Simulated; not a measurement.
# Migration of Si in Si

The ends are relaxed and joined by a climbing-image nudged elastic band.

The COD entry's cell or inner coordinates are ideal or old and differ from later refinements, so a difference from it is no clean test against experiment.

Program: an electronic-structure code. Level of theory: DFT PBE, scalar-relativistic, plane waves, PAW. These are calculated values, not measurements.

1 further run of the same task is left out (set aside as unsound or not needed).

### 1 The starting structure

It takes space group Fd-3m (No. 227, cubic). The conventional cell has a = 5.470 Å, b = 5.470 Å, c = 5.470 Å, α = 90.00°, β = 90.00°, γ = 90.00°. Around Si (site symmetry -43m) lie 4 Si at 2.37 Å.

Coordinates:

```
CELL_PARAMETERS angstrom
0.00000 2.73484 2.73484
2.73484 0.00000 2.73484
2.73484 2.73484 0.00000
ATOMIC_POSITIONS crystal
Si 0.75000 0.75000 0.75000
Si 0.50000 0.50000 0.50000
```

This cell was relaxed beforehand with the same method: volume 20.45 Å³/atom, gap on the mesh 0.62 eV.

### 2 The defect cell, relaxed

The supercell's rows are 1 -3 1; 1 1 1; -3 1 1 in vectors of the relaxed cell. Atom 1 is the Si that will move.

Input file input.yaml:

```yaml
crystal:
  lattice:
    - [-5.4696767048, 5.4696767048, -5.4696767048]
    - [5.4696767048, 5.4696767048, 5.4696767048]
    - [5.4696767048, -5.4696767048, -5.4696767048]
  atoms:
    - { symbol: Si, position: [0.25, 0.75, 0.75] }
    - { symbol: Si, position: [0.0, 0.0, 0.75] }
    - { symbol: Si, position: [0.5, 0.75, 0.5] }
    - { symbol: Si, position: [0.75, 0.25, 0.75] }
    - { symbol: Si, position: [0.25, 0.0, 0.5] }
    - { symbol: Si, position: [0.5, 0.5, 0.75] }
    - { symbol: Si, position: [0.0, 0.25, 0.5] }
    - { symbol: Si, position: [0.75, 0.75, 0.25] }
    - { symbol: Si, position: [0.5, 0.0, 0.25] }
    - { symbol: Si, position: [0.75, 0.5, 0.5] }
    - { symbol: Si, position: [0.0, 0.75, 0.0] }
    - { symbol: Si, position: [0.25, 0.25, 0.25] }
    - { symbol: Si, position: [0.0, 0.5, 0.25] }
    - { symbol: Si, position: [0.75, 0.0, 0.0] }
    - { symbol: Si, position: [0.5, 0.25, 0.0] }
    - { symbol: Si, position: [0.25, 0.5, 0.0] }
    - { symbol: Si, position: [0.25, 0.5, 0.75] }
    - { symbol: Si, position: [0.0, 0.75, 0.75] }
    - { symbol: Si, position: [0.5, 0.5, 0.5] }
    - { symbol: Si, position: [0.75, 0.0, 0.75] }
    - { symbol: Si, position: [0.5, 0.25, 0.75] }
    - { symbol: Si, position: [0.0, 0.0, 0.5] }
    - { symbol: Si, position: [0.75, 0.5, 0.25] }
    - { symbol: Si, position: [0.5, 0.75, 0.25] }
    - { symbol: Si, position: [0.75, 0.25, 0.5] }
    - { symbol: Si, position: [0.0, 0.5, 0.0] }
    - { symbol: Si, position: [0.25, 0.0, 0.25] }
    - { symbol: Si, position: [0.0, 0.25, 0.25] }
    - { symbol: Si, position: [0.75, 0.75, 0.0] }
    - { symbol: Si, position: [0.5, 0.0, 0.0] }
    - { symbol: Si, position: [0.25, 0.25, 0.0] }
total_charge: 2
basis:
  ecutwfc: 420
  xc_grid: 2
kpoints:
  mp_grid: { grid: [2, 2, 2], shift: [0.5, 0.5, 0.5] }
hamiltonian:
  xc: pbe
scf:
  occupations: { method: gaussian, width: 0.02 }
output:
  forces: true
  stress: false
  eigenvalues: true
  write_density: true
  write_potential: true
  elf: true
  volumetric_format: npy
relax:
  adjacent_minimum: "off"
  f_tol: 0.02
  max_steps: 60
```

The run is started by

```sh
$ dft run input.yaml --threads 4 --pin off --max-ram 10240MiB --backend cpu --events-out ev --progress --plain --runs-dir out
```

Output (excerpt; [...] marks lines left out):

```text
Warning: RAYON_NUM_THREADS=4 ignored (pool sized by the plan → 4); use --threads N
[...]
Pseudopotentials: kind: paw
Pseudopotential: Si, paw, valence charge 4, recommended cutoff 420 eV (normal), Si.paw
Functional definition: PBE
[...]
Crystal: 31 atoms, lattice volume = 654.553 Å³
Basis set: ecut = 420 eV, 12839 PW (Γ), exchange–correlation on 128×128×128 points (8 copies of the dense FFT grid, shifted against one another)
Bands: 92, of which v1, the nominal top of the filled ones, is band 61 counted from 1 (60 counted from 0)
Symmetry: 24 space group operations
Space group: I-43m (ITA 217), of the structure as read, at distance tolerance 8.7e-5 Å
k-points: 2 of 8 (time reversal used)
[...]
SCF iter   1: F=—  HF=-19718.138089 eV  |F-HF|=—  |Δ(HF+E_count)|=         —  Δρ=8.50e-3  dr2=2.62e0  ethr=1.77e-3  ⟨swp⟩=6.5  Hψ=894  notcnv=0  defer=18
[...]
relax step   1: F+E_penalty+E_count = -19717.53119010 eV  Δ(F+E_penalty+E_count) = +0.000e0 eV  max|allowed force component| = 4.182e-1 eV/Å  Δτ_max = 0.0000 Å  (6 SCF iters, dr2 threshold 1.00e-5 eV, accepted)
[...]
relax step   3: F+E_penalty+E_count = -19717.68112144 eV  Δ(F+E_penalty+E_count) = -9.956e-3 eV  max|allowed force component| = 2.636e-2 eV/Å  Δτ_max = 0.0301 Å  (5 SCF iters, accepted)
[...]
relax step   4: F+E_penalty+E_count = -19717.68272128 eV  Δ(F+E_penalty+E_count) = -1.600e-3 eV  max|allowed force component| = 1.326e-2 eV/Å  Δτ_max = 0.0146 Å  (5 SCF iters, accepted)
SCF converged after 5 iterations
Free energy (F): -19717.682721 eV
[...]
E sigma→0 (E₀):  -19717.682721 eV
Fermi energy:    5.302788 eV
[...]
```

### 3 The output, continued: Si on a Si site beside a Si vacancy, charge +2, atoms relaxed

Output, continued:

```text
  E_hartree    = 282.405291
  E_xc         = -1683.452036
  E_vxc        = -1413.096094  (∫ρ·V_xc dr)
  E_paw        = -15892.794434  (= ΣΔE_a)
  E_vpaw       = -73.779651  (= ΣTr[D̂ρ^β])
  E_aug_tail   = 0.000197  (compensation charges beyond the density's cutoff)
  E_ewald      = -3426.479276
  E_smearing   = -0.000000  (= −TS)
  E_closure    = -0.000000  (closes the sum)
  E_deformation_potential = 23.835737  (in the stress; not in F)
  Σ components = -19717.682721   (vs F -19717.682721, Δ=0.00e0)
--- Forces (eV/Å), atoms counted from 1 ---
  atom   1  Si    -0.00093989     0.00093989     0.00093989
  atom   2  Si    -0.00142554    -0.00598220     0.00598220
  atom   3  Si     0.00093989    -0.00093989     0.00093989
  atom   4  Si     0.00598220    -0.00142554    -0.00598220
  atom   5  Si    -0.00093989    -0.00093989    -0.00093989
  atom   6  Si    -0.00598220    -0.00598220     0.00142554
  atom   7  Si    -0.00598220     0.00142554    -0.00598220
  atom   8  Si     0.00598220    -0.00598220    -0.00142554
  atom   9  Si    -0.00598220    -0.00142554     0.00598220
  atom  10  Si     0.00598220     0.00142554     0.00598220
  atom  11  Si    -0.00598220     0.00598220    -0.00142554
  atom  12  Si     0.00142554    -0.00598220    -0.00598220
  atom  13  Si     0.00093989     0.00093989    -0.00093989
  atom  14  Si     0.00598220     0.00598220     0.00142554
  atom  15  Si    -0.00142554     0.00598220    -0.00598220
  atom  16  Si     0.00142554     0.00598220     0.00598220
  atom  17  Si    -0.00941459    -0.01326220    -0.01326220
  atom  18  Si     0.01326220    -0.01326220     0.00941459
  atom  19  Si    -0.01326220    -0.00941459    -0.01326220
  atom  20  Si     0.00941459     0.01326220    -0.01326220
  atom  21  Si     0.01326220     0.01326220    -0.00941459
  atom  22  Si     0.01326220    -0.00941459     0.01326220
  atom  23  Si     0.00941459    -0.01326220     0.01326220
  atom  24  Si    -0.01326220     0.01326220     0.00941459
  atom  25  Si    -0.00000000     0.00000000     0.00000000
  atom  26  Si    -0.01326220     0.00941459     0.01326220
  atom  27  Si    -0.00941459     0.01326220     0.01326220
  atom  28  Si    -0.01326220    -0.01326220    -0.00941459
  atom  29  Si    -0.00000000     0.00000000    -0.00000000
  atom  30  Si     0.01326220     0.00941459    -0.01326220
  atom  31  Si    -0.00000000     0.00000000    -0.00000000
  max |Σ_I F_I| component: 2.43e-17 eV/Å
--- Band table (eV) ---
  k-point 0: bands = ["-5.3265", "-5.3265", "-5.3265", "-5.0604", "-3.4580", "-3.4580", "-3.4580", "-3.4570", "-3.4570", "-3.4550", "-3.4550", "-3.4550", "-3.4269", "-3.4269", "-3.4269", "-2.1272", "-0.6495", "-0.6495", "-0.6495", "-0.6458", "-0.6458", "-0.6458", "-0.6198", "-0.6198", "-0.3713", "-0.3713", "-0.3713", "1.2704", "1.8499", "1.8499", "1.8499", "2.0753", "2.2256", "2.2256", "2.2256", "2.2463", "2.2463", "2.2463", "2.2754", "2.2754", "2.6938", "2.6938", "2.6938", "3.4739", "3.4739", "3.4739", "3.5373", "3.5464", "3.5464", "3.5789", "3.5789", "3.5789", "4.1915", "4.1915", "4.1915", "4.3100", "4.9032", "4.9032", "4.9392", "4.9392", "4.9392", "6.1896", "6.1896", "6.1896", "7.2670", "7.2670", "7.2670", "7.2851", "7.2851", "7.2851", "7.3742", "7.5069", "7.5069", "7.5069", "7.5469", "7.5469", "7.9476", "7.9476", "7.9476", "9.0096", "9.1926", "9.1926", "9.1926", "9.3367", "9.3367", "9.5723", "9.5723", "9.5723", "10.2145", "10.2145", "10.2145", "10.3209"]
  k-point 1: bands = ["-5.7793", "-4.8284", "-4.8284", "-4.7850", "-4.5611", "-4.0244", "-3.9876", "-3.9876", "-3.8086", "-3.5257", "-3.0788", "-3.0788", "-3.0485", "-2.5546", "-2.0072", "-1.9262", "-1.9262", "-1.4243", "-0.8265", "-0.8009", "-0.8009", "-0.7189", "-0.5276", "-0.4587", "-0.4587", "0.0096", "0.9510", "1.3990", "1.4191", "1.4191", "1.5819", "1.7081", "1.8036", "1.8036", "2.4065", "2.4763", "2.4851", "2.4851", "2.8920", "3.0206", "3.0811", "3.0811", "3.1416", "3.1677", "3.1677", "3.1914", "3.2158", "3.2561", "3.2561", "3.5341", "3.7145", "3.7145", "4.2214", "4.3039", "4.3255", "4.3255", "4.3757", "4.4846", "4.7564", "4.7564", "4.9017", "5.6664", "6.0827", "6.0827", "6.5953", "7.3870", "7.8122", "7.8150", "7.8150", "7.8366", "7.8903", "8.0134", "8.0134", "8.1481", "8.1893", "8.3537", "8.4106", "8.4106", "8.7336", "8.7336", "8.7361", "8.7435", "8.9262", "9.3565", "9.3836", "9.3836", "9.4497", "9.4497", "9.5400", "9.5486", "9.5645", "9.5645"]
--- Relaxed structure (4 steps of the walk, 4 accepted, 0 SCFs on fresh bases) ---
  F+E_penalty+E_count = -19717.68272128 eV   max|allowed force component| = 1.326e-2 eV/Å
  atoms:
    - { symbol: Si, position: [0.25, 0.75, 0.7610484580459954] }
    - { symbol: Si, position: [-0.0006442653157771594, 0.00017549122813825813, 0.7501754912281382] }
    - { symbol: Si, position: [0.5110484580459953, 0.7499999999999998, 0.5] }
    - { symbol: Si, position: [0.7508197565439154, 0.25081975654391553, 0.7506442653157771] }
    - { symbol: Si, position: [0.24999999999999994, 0.011048458045995427, 0.49999999999999994] }
    - { symbol: Si, position: [0.5001754912281382, 0.4993557346842228, 0.7501754912281382] }
    - { symbol: Si, position: [-0.00017549122813823037, 0.24918024345608455, 0.5] }
    - { symbol: Si, position: [0.7491802434560846, 0.75, 0.24982450877186174] }
    - { symbol: Si, position: [0.5001754912281382, 0.00017549122813823037, 0.24935573468422279] }
    - { symbol: Si, position: [0.7491802434560844, 0.4998245087718617, 0.5] }
    - { symbol: Si, position: [-0.00017549122813825813, 0.75, -0.0008197565439154175] }
    - { symbol: Si, position: [0.25, 0.24918024345608453, 0.24982450877186174] }
    - { symbol: Si, position: [-0.011048458045995427, 0.48895154195400453, 0.23895154195400453] }
    - { symbol: Si, position: [0.7508197565439154, 0.0006442653157771594, 0.0008197565439154175] }
    - { symbol: Si, position: [0.5006442653157772, 0.2508197565439154, 0.0008197565439154592] }
    - { symbol: Si, position: [0.24999999999999994, 0.4998245087718617, -0.0008197565439154592] }
    - { symbol: Si, position: [0.24999999999999994, 0.49696718212591245, 0.7461574191433062] }
    - { symbol: Si, position: [-0.0030328178740875286, 0.7500000000000001, 0.7461574191433064] }
    - { symbol: Si, position: [0.49615741914330624, 0.4969671821259125, 0.5] }
    - { symbol: Si, position: [0.7491902370173938, 0.003032817874087528, 0.7530328178740876] }
    - { symbol: Si, position: [0.5030328178740875, 0.24919023701739373, 0.7530328178740875] }
    - { symbol: Si, position: [-0.0030328178740874345, -0.0038425808566937003, 0.5] }
    - { symbol: Si, position: [0.750809762982606, 0.5038425808566935, 0.25384258085669376] }
    - { symbol: Si, position: [0.49615741914330624, 0.75, 0.24696718212591245] }
    - { symbol: Si, position: [0.7499999999999999, 0.25000000000000006, 0.49999999999999994] }
    - { symbol: Si, position: [0.0038425808566937003, 0.5038425808566938, 0.0008097629826062658] }
    - { symbol: Si, position: [0.25000000000000006, -0.003842580856693734, 0.2469671821259125] }
    - { symbol: Si, position: [0.0038425808566937337, 0.2508097629826062, 0.25384258085669376] }
    - { symbol: Si, position: [0.7499999999999999, 0.7499999999999999, 8.792039289465636e-20] }
    - { symbol: Si, position: [0.5030328178740875, 0.0030328178740874345, -0.0008097629826062658] }
    - { symbol: Si, position: [0.25, 0.25, 8.792039289465607e-20] }
```

It took 14 s on 4 threads of Intel Xeon Platinum 8488C (Sapphire Rapids), shared host; peak memory 0.97 GiB.

Relaxation path:

```csv
step,energy from step 1 (eV/cell),largest force component (eV/Å)
1,0.0000,0.4182
2,-0.1400,0.0628
3,-0.1499,0.0264
4,-0.1515,0.0133
```

Step 1 is the start.

The largest move, 0.10 Å, is shared by several atoms, Si1 among them.

The maps below use the cell's axes, with the origin moved to put the defect at the centre.

Density in a lattice plane of the grid's cell (edges 9.47 and 9.47 Å, at 0.475 of the third edge), which holds Si.

Ten even steps from '0' (0.02 e/Å³) to '9' (0.57 e/Å³):
```
564100000000001364367774
974110112100001355433358
975323454310001122111248
557666345310000000000257
049983035200000000000252
367764564100000000001364
433358974110111100001355
111248975333443200001121
000257547676455200000000
000252049993035200000000
001364367773474100000000
001355433358974110112100
001121111248975323454310
000000000147547776346310
000000000253039993035200
000000001364367774464100
112100001355433357974110
455310001122111247975333
346310000000000147557776
035200000000000253039993
```
Columns run along the first of these edges and rows up along the second, over one cell in 24 and 20 even steps from the bottom left corner. Atoms in the plane (fractional): Si at (0.50, 0.50), Si at (0.25, 0.75), Si at (0.00, 0.00), Si at (0.75, 0.25), Si at (0.50, 0.25), Si at (0.25, 0.50), Si at (1.00, 0.75), Si at (0.75, 1.00).

ELF in the same plane.

Ten even steps from '0' (0.01) to '9' (0.96):
```
566300000000002553269973
997311233310002565466679
997665456520001343222489
537985235520000110001476
549993524310000000001442
269973566300001000002553
456679997312345420003565
212489986666678730002343
000477537997457630000000
001442539994636510000000
002553269973577400000000
003565456668997311233310
001343212479986665456520
000000000367537995235520
000000001442539993524410
000000002553269973466300
234310002565466668997311
466520001343222479986665
236520000110000477547996
524410000000001442539993
```
Columns run along the first of these edges and rows up along the second, over one cell in 24 and 20 even steps from the bottom left corner. Atoms in the plane (fractional): Si at (0.50, 0.50), Si at (0.25, 0.75), Si at (0.00, 0.00), Si at (0.75, 0.25), Si at (0.50, 0.25), Si at (0.25, 0.50), Si at (1.00, 0.75), Si at (0.75, 1.00).

Both are smooth fields of the valence electrons: close to the nuclei they are not physical.

The highest ELF values outside the cores: 0.96 on the Si–Si line, 1.2 Å from Si; 0.77 beside Si, off the lines to its neighbours, 1.1 Å from Si.

### 4 Relaxing the second end

Si now sits on the site that was empty.

input.yaml, as its differences from that of step 2:

```diff
@@ -6,3 +6,3 @@
   atoms:
-    - { symbol: Si, position: [0.25, 0.75, 0.75] }
+    - { symbol: Si, position: [0.25, 0.75, 0.5] }
     - { symbol: Si, position: [0.0, 0.0, 0.75] }
```

The run is started by

```sh
$ dft run input.yaml --threads 4 --pin off --max-ram 10240MiB --backend cpu --events-out ev --progress --plain --runs-dir out
```

Output (excerpt; [...] marks lines left out):

```text
Warning: RAYON_NUM_THREADS=4 ignored (pool sized by the plan → 4); use --threads N
[...]
[... 3 set-up lines as earlier in the session ...]
[...]
Crystal: 31 atoms, lattice volume = 654.553 Å³
Basis set: ecut = 420 eV, 12839 PW (Γ), exchange–correlation on 128×128×128 points (8 copies of the dense FFT grid, shifted against one another)
Bands: 92, of which v1, the nominal top of the filled ones, is band 61 counted from 1 (60 counted from 0)
[... 2 set-up lines as earlier in the session ...]
k-points: 2 of 8 (time reversal used)
[...]
SCF iter   1: F=—  HF=-19718.138080 eV  |F-HF|=—  |Δ(HF+E_count)|=         —  Δρ=8.50e-3  dr2=2.62e0  ethr=1.77e-3  ⟨swp⟩=6.5  Hψ=894  notcnv=0  defer=18
[...]
relax step   1: F+E_penalty+E_count = -19717.53119011 eV  Δ(F+E_penalty+E_count) = +0.000e0 eV  max|allowed force component| = 4.182e-1 eV/Å  Δτ_max = 0.0000 Å  (6 SCF iters, dr2 threshold 1.00e-5 eV, accepted)
[...]
relax step   3: F+E_penalty+E_count = -19717.68112148 eV  Δ(F+E_penalty+E_count) = -9.956e-3 eV  max|allowed force component| = 2.636e-2 eV/Å  Δτ_max = 0.0301 Å  (5 SCF iters, accepted)
[...]
relax step   4: F+E_penalty+E_count = -19717.68272131 eV  Δ(F+E_penalty+E_count) = -1.600e-3 eV  max|allowed force component| = 1.326e-2 eV/Å  Δτ_max = 0.0146 Å  (5 SCF iters, accepted)
SCF converged after 5 iterations
Free energy (F): -19717.682721 eV
[...]
E sigma→0 (E₀):  -19717.682721 eV
Fermi energy:    5.302788 eV
[...]
```

### 5 The output, continued: Si after trading places with the vacancy, charge +2, atoms relaxed

Output, continued (excerpt; [...] marks lines left out):

```text
[...]
--- Forces (eV/Å), atoms counted from 1 ---
  atom   1  Si     0.00093970    -0.00093970    -0.00093970
  atom   2  Si     0.01326158     0.00941406     0.01326158
  atom   3  Si    -0.01326158     0.01326158    -0.00941406
  atom   4  Si    -0.00000000    -0.00000000     0.00000000
  atom   5  Si     0.00941406     0.01326158     0.01326158
  atom   6  Si    -0.01326158     0.00941406    -0.01326158
  atom   7  Si    -0.01326158    -0.01326158     0.00941406
  atom   8  Si    -0.00000000     0.00000000     0.00000000
[...]
--- Band table (eV) ---
[...]
--- Relaxed structure (4 steps of the walk, 4 accepted, 0 SCFs on fresh bases) ---
  F+E_penalty+E_count = -19717.68272131 eV   max|allowed force component| = 1.326e-2 eV/Å
  atoms:
    - { symbol: Si, position: [0.24999999999999997, 0.7499999999999999, 0.48895153021094917] }
[...]
    - { symbol: Si, position: [0.5001754982496567, 0.25081976734062333, 0.75] }
    - { symbol: Si, position: [-0.00017549824965670813, 0.0006442690909667093, 0.4998245017503433] }
    - { symbol: Si, position: [0.7491802326593764, 0.4993557309090332, 0.24918023265937655] }
    - { symbol: Si, position: [0.5001754982496566, 0.7499999999999998, 0.2508197673406234] }
    - { symbol: Si, position: [0.7491802326593765, 0.24918023265937658, 0.4993557309090332] }
    - { symbol: Si, position: [-0.00017549824965670813, 0.4998245017503433, 0.0006442690909667093] }
    - { symbol: Si, position: [0.24999999999999997, 0.00017549824965667186, 0.2508197673406234] }
    - { symbol: Si, position: [-0.0006442690909667667, 0.24918023265937655, 0.24918023265937655] }
    - { symbol: Si, position: [0.7508197673406233, 0.7499999999999999, 0.00017549824965667186] }
    - { symbol: Si, position: [0.5110484697890507, 0.011048469789050774, 0.011048469789050774] }
    - { symbol: Si, position: [0.24999999999999997, 0.2508197673406234, 0.00017549824965667192] }
```

Run time: 12 s. Hardware: 4 threads of Intel Xeon Platinum 8488C (Sapphire Rapids), shared host; peak memory 0.97 GiB.

Relaxation path:

```
step  energy from step 1 (eV/cell)  largest force component (eV/Å)
   1                        0.0000                          0.4182
   2                       -0.1400                          0.0628
   3                       -0.1499                          0.0264
   4                       -0.1515                          0.0133
```

Step 1 is the start.

The largest move, 0.10 Å, is shared by several atoms, Si18 among them.

For the maps the cell is shifted so that the defect's site lies at its middle.

Density in a lattice plane of the grid's cell (edges 9.47 and 9.47 Å, at 0.510 of the third edge), which holds Si.

Ten even steps from '0' (0.02 e/Å³) to '9' (0.56 e/Å³):
```
367774564100000000001464
433458973100112100001355
111247974323454210001222
000257557676456310000000
000252049993135200000000
001464367774564100000000
001355433458974100111100
001222111248975323444210
000000000257547766456310
000000000253049993135200
000000001364377774464100
111100001355433458974100
444210000121111248974323
456310000000000257656666
035200000000000252049993
464100000000001364367774
974100112100001355433458
974323454210001222111248
657676356310000000000257
049993035200000000000252
```
Columns run along the first of these edges and rows up along the second, over one cell in 24 and 20 even steps from the bottom left corner. Atoms in the plane (fractional): Si at (0.50, 0.50), Si at (0.75, 0.50), Si at (0.50, 0.75), Si at (0.25, 0.00), Si at (0.00, 0.25), Si at (0.75, 0.25), Si at (0.25, 0.75), Si at (1.00, 1.00).

ELF in the same plane.

Ten even steps from '0' (0.01) to '9' (0.96):
```
269973466300000000002553
567678997311233310003675
222489986565466520002444
001477547995246520000110
001442449993425410000000
002553269963466300000000
003665466668997311233310
002343222489986555566520
000110001487537985346520
000000002563649993424410
000000003775379963466300
233210014787677668997311
556520003565322489996555
246520001111001477547886
424410000000001442449993
466300000000002553269973
997311234310003665566678
996565466520002344222489
547995246520000110001477
449993424310000000001442
```
Columns run along the first of these edges and rows up along the second, over one cell in 24 and 20 even steps from the bottom left corner. Atoms in the plane (fractional): Si at (0.50, 0.50), Si at (0.75, 0.50), Si at (0.50, 0.75), Si at (0.25, 0.00), Si at (0.00, 0.25), Si at (0.75, 0.25), Si at (0.25, 0.75), Si at (1.00, 1.00).

Both are smooth fields of the valence electrons: close to the nuclei they are not physical.

Outside the cores ELF peaks at 0.96 on the Si–Si line, 1.2 Å from Si; 0.77 beside Si, off the lines to its neighbours, 1.1 Å from Si.

(Continued in part 2 of 2.)
